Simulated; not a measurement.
**LaBi (Fm-3m): relaxations under a series of pressures, by script**

How does LaBi (Fm-3m) give way under pressure? A script is to give relaxations under a series of pressures; the system is LaBi (Fm-3m).

The COD entry's cell or inner coordinates are ideal or old and differ from later refinements, so a difference from it is no clean test against experiment.

All numbers are computed with the Python package of the program. Level of theory: DFT LDA, plane waves, PAW.

**What was measured.**

From “Asymmetric mass acquisition in LaBi - a new topological semimetal candidate”, 2016, arxiv:1604.08945, for a bulk crystal of LaBi: lattice constant a 6.5799 Å.

The runs below are set against these values where they give the same quantity.

**1. The structure**

The structure is cubic, space group Fm-3m (No. 225). Conventional cell: a = 6.565 Å, b = 6.565 Å, c = 6.565 Å, α = 90.00°, β = 90.00°, γ = 90.00°. Around La (site symmetry m-3m) lie 6 Bi at 3.28 Å. Bi (site symmetry m-3m) has 6 La at 3.28 Å in its first shell of neighbours.

No structure file is read: the coordinates are typed or built in the script.

**2. The script**

Contents of compress_labi.py:

```python
"""Cell of LaBi under pressure."""

import dft as az
import numpy as np
import pandas as pd

config = {
    "functional": "lda",
    "sigma": 0.1,
    "mesh": (9, 9, 9),
}

def edges_and_angles(cell):
    cell = np.asarray(cell)
    a, b, c = np.linalg.norm(cell, axis=1)
    cosines = cell[1] @ cell[2] / (b * c), cell[0] @ cell[2] / (a * c), cell[0] @ cell[1] / (a * b)
    return (a, b, c, *np.degrees(np.arccos(cosines)))

lattice = az.Lattice.of(
    (0.0, 3.2825, 3.2825),
    (3.2825, 0.0, 3.2825),
    (3.2825, 3.2825, 0.0),
)
sites = [
    ("La", (0.0, 0.0, 0.0)),
    ("Bi", (0.5, 0.5, 0.5)),
]
structure = az.Crystal(lattice=lattice)
for symbol, position in sites:
    structure = structure.atom(symbol, position)

setup = structure.calculation()
setup = setup.functional(config["functional"]).occupations(az.OccupationsMethod.FERMI_DIRAC, width=config["sigma"])
setup = setup.kpoints(*config["mesh"])

# H = F + PV, with 1 GPa A^3 = 1/160.21766 eV
rows = []
for pressure in [0, 2, 4, 6, 8]:
    result = setup.relax(cell=True, pressure=pressure).run(threads=1)
    cell = result.lattice.cell_ang
    n_atoms = len(result.lattice.sites)
    volume = abs(np.linalg.det(cell)) / n_atoms
    enthalpy = result.report["free_energy_ev"] / n_atoms + pressure * volume / 160.21766
    rows.append((pressure, volume, enthalpy, *edges_and_angles(cell)))
    print(f"{pressure} GPa done: {volume:.4f} A^3/atom")

table = pd.DataFrame(rows, columns=["P_GPa", "V_A3_atom", "H_eV_atom", "a", "b", "c", "alpha", "beta", "gamma"])
print(table.round(4).to_string(index=False))
p, v = np.array([row[0] for row in rows], float), np.array([row[1] for row in rows])
print("mean bulk modulus between rows (GPa):", np.round(-np.diff(p) / np.diff(np.log(v)), 1))
```

**3. The run**

Launch:

```bash
$ python compress_labi.py
```

Output:

```text
DeckWarning: basis.ecutwfc = 420 eV, auto-derived from the records' recommended cutoffs: set by La (normal level)
0 GPa done: 34.3835 A^3/atom
2 GPa done: 33.2490 A^3/atom
4 GPa done: 32.3033 A^3/atom
6 GPa done: 31.4666 A^3/atom
8 GPa done: 30.7252 A^3/atom
 P_GPa  V_A3_atom  H_eV_atom      a      b      c  alpha  beta  gamma
     0    34.3835 -9082.0827 4.5987 4.5987 4.5987   60.0  60.0   60.0
     2    33.2490 -9081.6610 4.5475 4.5475 4.5475   60.0  60.0   60.0
     4    32.3033 -9081.2522 4.5040 4.5040 4.5040   60.0  60.0   60.0
     6    31.4666 -9080.8544 4.4648 4.4648 4.4648   60.0  60.0   60.0
     8    30.7252 -9080.4664 4.4294 4.4294 4.4294   60.0  60.0   60.0
mean bulk modulus between rows (GPa): [59.6 69.3 76.2 83.9]
```

(Warnings from the package without file and line.)

It took 72 s on 1 thread of Arm Neoverse V1, shared host; peak memory 0.49 GiB.

**4. Run by run**

From the records of these 5 runs:

```csv
run,pressure asked (GPa),energy from run 1 (meV/atom),final volume (Å³/atom),pressure (GPa),SCF cycles in all,CPU time (s)
1,0,0.00,34.38,-0.05,22,12
2,2,6.62,33.25,1.98,27,14
3,4,24.00,32.30,3.96,28,16
4,6,49.84,31.47,5.98,27,14
5,8,82.08,30.73,7.99,24,14
```

Energies are free energies F = E - TS of the smeared occupations. 

**5. Path of the relaxation of run 1**

The steps of the relaxation:

| step | energy from step 1 (eV/cell) | largest force component (eV/Å) | pressure (GPa) | volume (Å³) |
| --- | --- | --- | --- | --- |
| 1 | 0.0000 | 0.0000 | -1.54 | 70.74 |
| 2 | -0.0063 | 0.0000 | 1.07 | 67.47 |
| 3 | -0.0102 | 0.0000 | -0.05 | 68.77 |
| 4 | -0.0100 | 0.0000 | -0.05 | 68.77 |

Step 1 is the start. Step 4 repeats the geometry before it on a plane-wave basis chosen anew for that cell, so its energy need not be comparable with the rows above.

Lengths and angles in the start's conventional setting:

«Before» is this run's own start.

|  | before | after | change |
| --- | --- | --- | --- |
| a (Å) | 6.565 | 6.503 | -0.9 % |
| b (Å) | 6.565 | 6.503 | -0.9 % |
| c (Å) | 6.565 | 6.503 | -0.9 % |
| volume (Å³/atom) | 35.37 | 34.38 | -2.8 % |
| shortest distance (Å) | 3.283 | 3.252 | -0.9 % |
| space group (0.01 Å) | Fm-3m | Fm-3m | same |

Forces and stress were held to the start's 48 operations: a distortion of lower symmetry was not tested.

**6. Path of the relaxation of run 5**

Relaxation path:

```
step  E - E(step 1) (eV/cell)  largest force component (eV/Å)  pressure (GPa)  volume (Å³)
   1                   0.0000                          0.0000           -1.54        70.74
   2                   0.1829                          0.0000            8.83        60.89
   3                   0.1474                          0.0000            7.82        61.57
   4                   0.1534                          0.0000            8.00        61.45
   5                   0.1541                          0.0000            7.99        61.45
```

Step 1 is the start. Step 5 repeats the geometry before it on a plane-wave basis chosen anew for that cell, so its energy need not be comparable with the rows above.

Lengths and angles in the start's conventional setting:

«Before» is this run's own start.

|  | before | after | change |
| --- | --- | --- | --- |
| a (Å) | 6.565 | 6.264 | -4.6 % |
| b (Å) | 6.565 | 6.264 | -4.6 % |
| c (Å) | 6.565 | 6.264 | -4.6 % |
| volume (Å³/atom) | 35.37 | 30.73 | -13.1 % |
| shortest distance (Å) | 3.283 | 3.132 | -4.6 % |
| space group (0.01 Å) | Fm-3m | Fm-3m | same |

Forces and stress were held to the start's 48 operations: a distortion of lower symmetry was not tested.

Under a set pressure the enthalpy E + pV is minimised, so E itself may rise.

**7. Outcome**

| quantity | value |
| --- | --- |
| bulk modulus between neighbouring pressures | 59.6 to 83.9 GPa |
| runs compared | 5 |
| range of energy | 82.08 meV/atom |

The crystal stiffens as it is compressed. The volume falls from 34.38 Å³ an atom at 0 GPa to 30.73 at 8 GPa, by 10.6 %. Between 0 and 2 GPa, -V dP/dV is about 60 GPa, a mean over that step. Against the measured lattice constant a of LaBi, 6.5799 Å (quoted in “Asymmetric mass acquisition in LaBi - a new topological semimetal candidate”, 2016, arxiv:1604.08945), the calculated 6.503 Å is off by -1.2 %. That is the cell relaxed with LDA, without thermal expansion or zero-point motion. In run 1, over 2 moves the cell shrank by 2.8 % in volume, and the space group stayed Fm-3m. In run 5, the volume shrank by 13.1 % over 3 moves under the 8 GPa asked, and the space group stayed Fm-3m. At a fixed pressure a relaxation lowers the enthalpy F + PV, while F alone can rise. Edges and angles that the script prints are those of the cell as typed, here a primitive one. Of the deposited cell: the entry's cell lengths or inner coordinates differ somewhat from later room-temperature determinations. Spin-orbit coupling, which matters for elements this heavy, is left out. Symmetry holds the cell in this phase, so another phase that may be stable under pressure is not reached.
